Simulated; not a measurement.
# Mn3Al: one candidate structure, part 3 of 3

Where does Mn3Al go from the start given, structure listed in a database for this formula (Fm-3m, No. 225)?

DFT r2SCAN, scalar-relativistic, plane waves, PAW. The steps go on from the part before.

## (4) Relaxing cell and atoms

The input, input.yaml:

```yaml
crystal:
  lattice:
    - [0.0, 2.9748429346, 2.9748429346]
    - [2.9748429346, 0.0, 2.9748429346]
    - [2.9748429346, 2.9748429346, 0.0]
  atoms:
    - { symbol: Mn, position: [0.75, 0.75, 0.75], spin: 3.67 }
    - { symbol: Mn, position: [0.25, 0.25, 0.25], spin: 3.67 }
    - { symbol: Mn, position: [0.0, 0.0, 0.0], spin: -0.31 }
    - { symbol: Al, position: [0.5, 0.5, 0.5] }
basis:
  ecutwfc: 500
kpoints:
  mp_grid: { grid: [14, 14, 14] }
hamiltonian:
  xc: r2scan
scf:
  occupations: { method: gaussian, width: 0.1 }
output:
  forces: true
  stress: true
  eigenvalues: true
  populations: true
magnetization:
  spin_polarized: true
relax:
  adjacent_minimum: "off"
  f_tol: 0.01
  max_steps: 80
  cell: { stress_tol: 0.05 }
```

On the command line:

```
dft run input.yaml --threads 1 --pin off --max-ram 3072MiB --backend cpu --events-out ev --progress --plain --runs-dir out
```

Standard output (excerpt; [...] marks lines left out):

```text
Warning: RAYON_NUM_THREADS=1 ignored (pool sized by the plan → 1); use --threads N
[...]
Pseudopotentials: kind: paw
Pseudopotential: Mn, paw, valence charge 15, recommended cutoff 500 eV (meta_gga), Mn.paw
Pseudopotential: Al, paw, valence charge 3, recommended cutoff 500 eV (meta_gga), Al.paw
Functional definition: r2SCAN
[...]
Crystal: 4 atoms, lattice volume = 52.653 Å³
[...]
    - [2.9748429346, 0.0, 2.9748429346]
    - [2.9748429346, 2.9748429346, 0.0]
  atoms:
    - { symbol: Mn, position: [0.75, 0.75, 0.75] }
    - { symbol: Mn, position: [0.25, 0.25, 0.25] }
    - { symbol: Mn, position: [0.0, 0.0, 0.0] }
    - { symbol: Al, position: [0.5, 0.5, 0.5] }
--- Löwdin populations: 4 sites ---
  site symbol       q [e]    m [muB]
     0     Mn     14.3939     3.5544
     1     Mn     14.3939     3.5544
     2     Mn     14.6107    -0.4391
     3     Al      4.0302    -0.2853
  spilling = 0.011903 (of n_electrons = 48.000000)
```

Wall time 2.8 min (1 thread of Arm Neoverse V1, shared host); peak memory 0.77 GiB.

The steps of the relaxation:

```
step  E - E(step 1) (eV/cell)  largest force component (eV/Å)  pressure (GPa)  volume (Å³)
   1                   0.0000                          0.0000           -0.03        52.65
   2                   0.0000                          0.0000           -0.04        52.65
```

Step 1 is the start. Step 2 repeats the geometry before it on a plane-wave basis chosen anew for that cell, so its energy need not be comparable with the rows above.

Lengths and angles in the start's conventional setting:

|  | before | after | change |
| --- | --- | --- | --- |
| a (Å) | 5.950 | 5.950 | 0.0 % |
| b (Å) | 5.950 | 5.950 | 0.0 % |
| c (Å) | 5.950 | 5.950 | 0.0 % |
| volume (Å³/atom) | 13.16 | 13.16 | 0.0 % |
| shortest distance (Å) | 2.576 | 2.576 | 0.0 % |
| space group (0.01 Å) | Fm-3m | Fm-3m | same |

The run keeps the 48 symmetry operations of the start, so it could not have lowered the symmetry.

Site by site:

```csv
atom,moment in the atom's sphere (μB),Löwdin electrons
Mn1,3.33,14.39
Mn2,3.33,14.39
Mn3,-0.27,14.61
Al4,-0.09,4.03
```

The Löwdin counts miss 0.57 of the 48 electrons, which the atomic orbitals do not span, so they are no charges.

## (5) Results

What follows sums up all 3 parts. Changes of volume or cell count from the first structure of part 1.

Formation energies count from the elements, computed with the same settings in runs not shown here.

| quantity | value |
| --- | --- |
| cell (conventional) | a = 5.950 Å, b = 5.950 Å, c = 5.950 Å, α = 90.00°, β = 90.00°, γ = 90.00° |
| space group | Fm-3m (No. 225) |
| volume | 13.16 Å³/atom |
| gap on the mesh | none (metal) |
| formation energy from the elements | -0.146 eV/atom |
| largest moment | 3.33 μB |

What this shows: The space group stayed Fm-3m, and from the first guess the volume went from 11.67 to 13.16 Å³/atom. With -0.15 eV/atom it lies under the elements, which doesn't yet make it stable against other compounds of them. The magnetic state reached may not be the lowest one.
